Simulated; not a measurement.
# BrClH₂OSSi: single points with varied inputs, part 2 of 2

Gaussian basis; the settings change from run to run. Earlier steps stand in the parts before.

## (7) CCSD(T)/STO-3G

Set apart from the defaults: multiplicity 3, atoms shaken by 0.03 Å, relativity set to none, 1 DIIS vectors, high accuracy.

File in.yaml:

```yaml
crystal:
  periodic: [false, false, false]
  atoms:
    - {symbol: O, position_ang: [-1.317579, 0.272849, 0.916959]}
    - {symbol: Si, position_ang: [-0.116338, 0.060231, -0.081098]}
    - {symbol: S, position_ang: [1.265536, -1.126351, 0.968020]}
    - {symbol: Cl, position_ang: [-0.719384, -0.908224, -1.749006]}
    - {symbol: Br, position_ang: [0.719673, 2.033361, -0.782514]}
    - {symbol: H, position_ang: [-1.873538, 1.014947, 0.756080]}
    - {symbol: H, position_ang: [2.048806, -1.396529, -0.098074]}
basis:
  gaussian: {orbitals: STO-3G}
magnetization: {spin_polarized: true, initial_magnetization: 2}
hamiltonian: {xc: {name: HF}, pseudopotentials: {relativity: none}}
correlation: {method: ccsd_t, diis_vectors: 1}
accuracy: high
```

On the command line:

```console
$ dft run in.yaml --threads 4 --pin off --events-out ev --progress --plain --max-ram 10444MiB
```

What it wrote, shortened:

```text
Functional definition: HF
  name "HF"
  cite "Fock, Z. Phys. 61, 126 (1930) doi:10.1007/BF01340294"
  parent pbe
[...]
961 factors; integrals over basis functions are off by at most 1.0e-8 eV
[...]
mean field -102122.65578435 eV, -3752.9383788527 hartree, gradient 1.8e-8 eV, S^2 2.015370; 9 other end points of the search recorded, 0 dependent functions left out
determinant -102122.65578435 eV, -3752.9383788527 hartree, with singles and doubles -102125.57303061 eV, -3753.0455856753 hartree
determinant -102121.93049003 eV, -3752.9117247779 hartree, with singles and doubles -102124.90743278 eV, -3753.0211254063 hartree
determinant -102121.85478728 eV, -3752.9089427534 hartree, with singles and doubles -102124.80899946 eV, -3753.0175080483 hartree
determinant -102121.71539327 eV, -3752.9038201180 hartree, with singles and doubles -102125.20110827 eV, -3753.0319177813 hartree
determinant -102120.27044854 eV, -3752.8507193784 hartree, with singles and doubles -102123.17304048 eV, -3752.9573876649 hartree
determinant -102122.65578435 eV, -3752.9383788527 hartree, with singles and doubles -102125.57840790 eV, -3753.0457832869 hartree
determinant -102121.71539327 eV, -3752.9038201180 hartree, with singles and doubles -102125.55401683 eV, -3753.0448869318 hartree
25 core orbitals not correlated: weight in the atoms' cores, before any rotation towards them, 1.000 or more for the frozen orbitals, at most 0.000 for the correlated occupied ones
reference -102122.65578435 eV, -3752.9383788527 hartree; 22, 20 occupied and 5, 7 virtual orbitals, 961 factors
second order -2.24018530 eV of doubles, -0.00000000 eV of singles
cycle   1  -2.92262551 eV  change   -2.0e-6 eV  update   4.6e-6
[...]
cycle  43  -2.92262885 eV  change   7.0e-11 eV  update   5.0e-9
perturbative correction -0.08549029 eV, -0.0031417102 hartree
Total energy: -102125.66390349 eV, -3753.0489251921 hartree
```

Wall time 5.5 s (4 threads of AMD EPYC 9R45, shared host).

⟨S²⟩ 2.015, T1 0.014.

## (8) CAM-B3LYP/cc-pVTZ

This run has atoms shaken by 0.03 Å, density fitting with def2-universal-jkfit, D3(BJ) with three-body dispersion.

File in.yaml:

```yaml
crystal:
  periodic: [false, false, false]
  atoms:
    - {symbol: O, position_ang: [-1.311424, 0.339544, 0.920839]}
    - {symbol: Si, position_ang: [-0.057349, 0.057909, -0.032718]}
    - {symbol: S, position_ang: [1.272639, -1.173092, 0.981388]}
    - {symbol: Cl, position_ang: [-0.723125, -0.915856, -1.797513]}
    - {symbol: Br, position_ang: [0.713321, 1.976857, -0.760982]}
    - {symbol: H, position_ang: [-1.898638, 1.041743, 0.819673]}
    - {symbol: H, position_ang: [2.027624, -1.396929, -0.155609]}
basis:
  gaussian: {orbitals: cc-pVTZ, fitting: {mean_field: def2-universal-jkfit}}
hamiltonian: {xc: {name: CAM-B3LYP}, dispersion: d3bjatm}
output: {forces: true}
```

Launched as before.

What it wrote, shortened:

```text
Functional definition: CAM-B3LYP
  name "CAM-B3LYP"
  cite "Yanai, Tew & Handy, Chem. Phys. Lett. 393, 51 (2004) doi:10.1016/j.cplett.2004.06.011"
  cite "Iikura, Tsuneda, Yanai & Hirao, J. Chem. Phys. 115, 3540 (2001) doi:10.1063/1.1383587"
  cite "Becke, Phys. Rev. A 38, 3098 (1988) doi:10.1103/PhysRevA.38.3098"
  cite "Lee, Yang & Parr, Phys. Rev. B 37, 785 (1988) doi:10.1103/PhysRevB.37.785"
  cite "Vosko, Wilk & Nusair, Can. J. Phys. 58, 1200 (1980) doi:10.1139/p80-159"
[...]
  # Exact exchange under (alpha + beta erf(omega r))/r, Becke's under what is left of 1/r.
[...]
763 factors; integrals over basis functions are off by at most 1.1e0 eV
763 factors; integrals over basis functions are off by at most 2.8e-6 eV
[...]
mean field -103373.57303210 eV, -3798.9087398052 hartree, gradient 2.9e-5 eV, S^2 0.000000; 0 other end points of the search recorded, 0 dependent functions left out
[...]
reference -103373.57316047 eV, -3798.9087445227 hartree; 46, 46 occupied and 157, 157 virtual orbitals, 763 factors
Total energy: -103373.82275809 eV, -3798.9179170661 hartree
Atom 0 at    -1.311424     0.339544     0.920839 Å, force     0.995271    -1.782473     0.952914 eV/Å
Atom 1 at    -0.057349     0.057909    -0.032718 Å, force    -0.627768    -0.393448    -1.645689 eV/Å
Atom 2 at     1.272639    -1.173092     0.981388 Å, force     0.849525    -0.354276    -0.441923 eV/Å
Atom 3 at    -0.723125    -0.915856    -1.797513 Å, force     0.310498     0.326121     0.730663 eV/Å
Atom 4 at     0.713321     1.976857    -0.760982 Å, force     0.331434     0.369645    -0.054433 eV/Å
Atom 5 at    -1.898638     1.041743     0.819673 Å, force    -1.332373     1.689447    -0.332510 eV/Å
Atom 6 at     2.027624    -1.396929    -0.155609 Å, force    -0.526586     0.144985     0.790978 eV/Å
Dipole moment:     0.006171     0.149948     0.128825 e Å
```

It took 1.6 s on 4 threads of AMD EPYC 9R45, shared host; peak memory 0.8 GiB.

Largest force 2.253 eV/Å, dipole 0.95 D.

## (9) B3LYP5/pcseg-2

This run has the search for lower states set to light.

File in.yaml:

```yaml
crystal:
  periodic: [false, false, false]
  atoms:
    - {symbol: O, position_ang: [-1.306732, 0.286114, 0.944125]}
    - {symbol: Si, position_ang: [-0.085427, 0.046242, -0.094927]}
    - {symbol: S, position_ang: [1.286701, -1.136682, 0.974426]}
    - {symbol: Cl, position_ang: [-0.703833, -0.894160, -1.798992]}
    - {symbol: Br, position_ang: [0.745866, 1.995403, -0.739025]}
    - {symbol: H, position_ang: [-1.894194, 1.029200, 0.791705]}
    - {symbol: H, position_ang: [2.018819, -1.394218, -0.122913]}
basis:
  gaussian: {orbitals: pcseg-2}
hamiltonian: {xc: {name: B3LYP5}}
scf: {lower_state_search: light}
output: {forces: true}
```

Same command.

What it wrote, shortened:

```text
Functional definition: B3LYP5
  name "B3LYP5"
  cite "Stephens, Devlin, Chabalowski & Frisch, J. Phys. Chem. 98, 11623 (1994) doi:10.1021/j100096a001"
  cite "Becke, Phys. Rev. A 38, 3098 (1988) doi:10.1103/PhysRevA.38.3098"
  cite "Lee, Yang & Parr, Phys. Rev. B 37, 785 (1988) doi:10.1103/PhysRevB.37.785"
  cite "Vosko, Wilk & Nusair, Can. J. Phys. 58, 1200 (1980) doi:10.1139/p80-159"
[...]
1467 factors; their error is unknown
[...]
mean field -103362.93453373 eV, -3798.5177822010 hartree, gradient 4.0e-5 eV, S^2 0.000000; 0 other end points of the search recorded, 0 dependent functions left out
[...]
reference -103362.93478926 eV, -3798.5177915917 hartree; 46, 46 occupied and 157, 157 virtual orbitals, 1467 factors
Total energy: -103362.93478926 eV, -3798.5177915917 hartree
Atom 0 at    -1.306732     0.286114     0.944125 Å, force    -0.113591     0.067105     0.039680 eV/Å
Atom 1 at    -0.085427     0.046242    -0.094927 Å, force    -0.010732    -0.057198     0.087363 eV/Å
Atom 2 at     1.286701    -1.136682     0.974426 Å, force     0.150440    -0.142906     0.124957 eV/Å
Atom 3 at    -0.703833    -0.894160    -1.798992 Å, force    -0.123751    -0.146577    -0.239958 eV/Å
Atom 4 at     0.745866     1.995403    -0.739025 Å, force     0.115054     0.309277    -0.081910 eV/Å
Atom 5 at    -1.894194     1.029200     0.791705 Å, force    -0.061954    -0.000810     0.057979 eV/Å
Atom 6 at     2.018819    -1.394218    -0.122913 Å, force     0.044536    -0.028890     0.011889 eV/Å
Dipole moment:    -0.058951     0.130400    -0.038713 e Å
```

Wall time 1.6 s (4 threads of AMD EPYC 9R45, shared host); peak memory 0.71 GiB.

Largest force 0.340 eV/Å, dipole 0.71 D.

## (10) PBE-QIDH/def2-TZVPP

Options: multiplicity 3, a point charge of 0.50 e beside it, the search for lower states set to full.

in.yaml: that of step 9 with these lines changed.

```diff
@@ -11,5 +11,6 @@
 basis:
-  gaussian: {orbitals: pcseg-2}
-hamiltonian: {xc: {name: B3LYP5}}
-scf: {lower_state_search: light}
+  gaussian: {orbitals: def2-TZVPP, point_charges: [{charge: 0.50, position_ang: [5.935, -0.625, 0.788]}]}
+magnetization: {spin_polarized: true, initial_magnetization: 2}
+hamiltonian: {xc: {name: PBE-QIDH}}
+scf: {lower_state_search: full}
 output: {forces: true}
```

Same command.

What it wrote, shortened:

```text
Functional definition: PBE-QIDH
  name "PBE-QIDH"
  cite "Brémond, Sancho-García, Pérez-Jiménez & Adamo, J. Chem. Phys. 141, 031101 (2014) doi:10.1063/1.4890314"
  cite "Perdew, Burke & Ernzerhof, Phys. Rev. Lett. 77, 3865 (1996) doi:10.1103/PhysRevLett.77.3865"
[...]
1424 factors; integrals over basis functions are off by at most 7.8e-4 eV
[...]
mean field -103316.15485441 eV, -3796.7986606946 hartree, gradient 4.6e-6 eV, S^2 2.016379; 10 other end points of the search recorded, 0 dependent functions left out
25 core orbitals not correlated: weight in the atoms' cores, before any rotation towards them, 1.000 or more for the frozen orbitals, at most 0.000 for the correlated occupied ones
reference -103316.15486692 eV, -3796.7986611543 hartree; 22, 20 occupied and 186, 188 virtual orbitals, 1424 factors
second order -29.84361332 eV of doubles, -0.00000000 eV of singles
[...]
Total energy: -103326.10273803 eV, -3797.1642386745 hartree
Atom 0 at    -1.306732     0.286114     0.944125 Å, force     0.239838     0.087788    -0.212435 eV/Å
Atom 1 at    -0.085427     0.046242    -0.094927 Å, force    -1.477403     1.033344    -0.926928 eV/Å
Atom 2 at     1.286701    -1.136682     0.974426 Å, force    -1.236192    -0.056629     4.307844 eV/Å
Atom 3 at    -0.703833    -0.894160    -1.798992 Å, force    -0.032580    -0.155647     0.112954 eV/Å
Atom 4 at     0.745866     1.995403    -0.739025 Å, force     0.165871     0.017167     0.201117 eV/Å
Atom 5 at    -1.894194     1.029200     0.791705 Å, force     0.146926    -0.231766    -0.019935 eV/Å
Atom 6 at     2.018819    -1.394218    -0.122913 Å, force     2.198079    -0.686875    -3.442992 eV/Å
Dipole moment:    -0.316567     0.161483     0.148226 e Å
```

Wall time 30 s (4 threads of AMD EPYC 9R45, shared host); peak memory 1.2 GiB.

Largest force 4.482 eV/Å, dipole 1.85 D, ⟨S²⟩ 2.016.

## (11) All runs side by side

| level | charge | multiplicity | geometry | functions | energy (eV) | time |
| --- | --- | --- | --- | --- | --- | --- |
| HSE06/STO-3G | -1 | 2 | relaxed | 52 | -102928.704 | 0.45 s |
| PBE0/cc-pVTZ | 0 | 1 | relaxed | 203 | -103348.764 | 1.1 s |
| rPW86-PBE/pcseg-2 | 0 | 3 | scaled | 203 | -103418.717 | 7 s |
| B2GP-PLYP/aug-cc-pVTZ | 0 | 1 | shaken | 301 | -103339.809 | 20 s |
| PBE0-DH/aug-cc-pVTZ | -1 | 2 | shaken | 301 | -103344.661 | 42 s |
| CCSD(T)/STO-3G | 0 | 3 | shaken | 52 | -102125.664 | 5.5 s |
| CAM-B3LYP/cc-pVTZ | 0 | 1 | shaken | 203 | -103373.823 | 1.6 s |
| B3LYP5/pcseg-2 | 0 | 1 | relaxed | 203 | -103362.935 | 1.6 s |
| PBE-QIDH/def2-TZVPP | 0 | 3 | relaxed, point charge | 233 | -103326.103 | 30 s |

## (12) What came out

This closing draws on all 2 parts.

| quantity | value |
| --- | --- |
| runs | 9 |
| quickest | HSE06/STO-3G, 0.45 s |
| slowest | PBE0-DH/aug-cc-pVTZ, 42 s |
| spread of total energies, same state and geometry | 14.2 eV |

**Reading.** Run time spans a factor of 92, from HSE06/STO-3G to PBE0-DH/aug-cc-pVTZ. The jobs differ in tasks and options as well as level. The totals spread over 14 eV; they can't be compared across methods or bases. At the PBE0-D4/def2-TZVP geometry and in the same state, the sound runs without point charges leave forces up to 0.34 eV/Å (B3LYP5/pcseg-2), against 11.4 eV/Å where the atoms were moved.
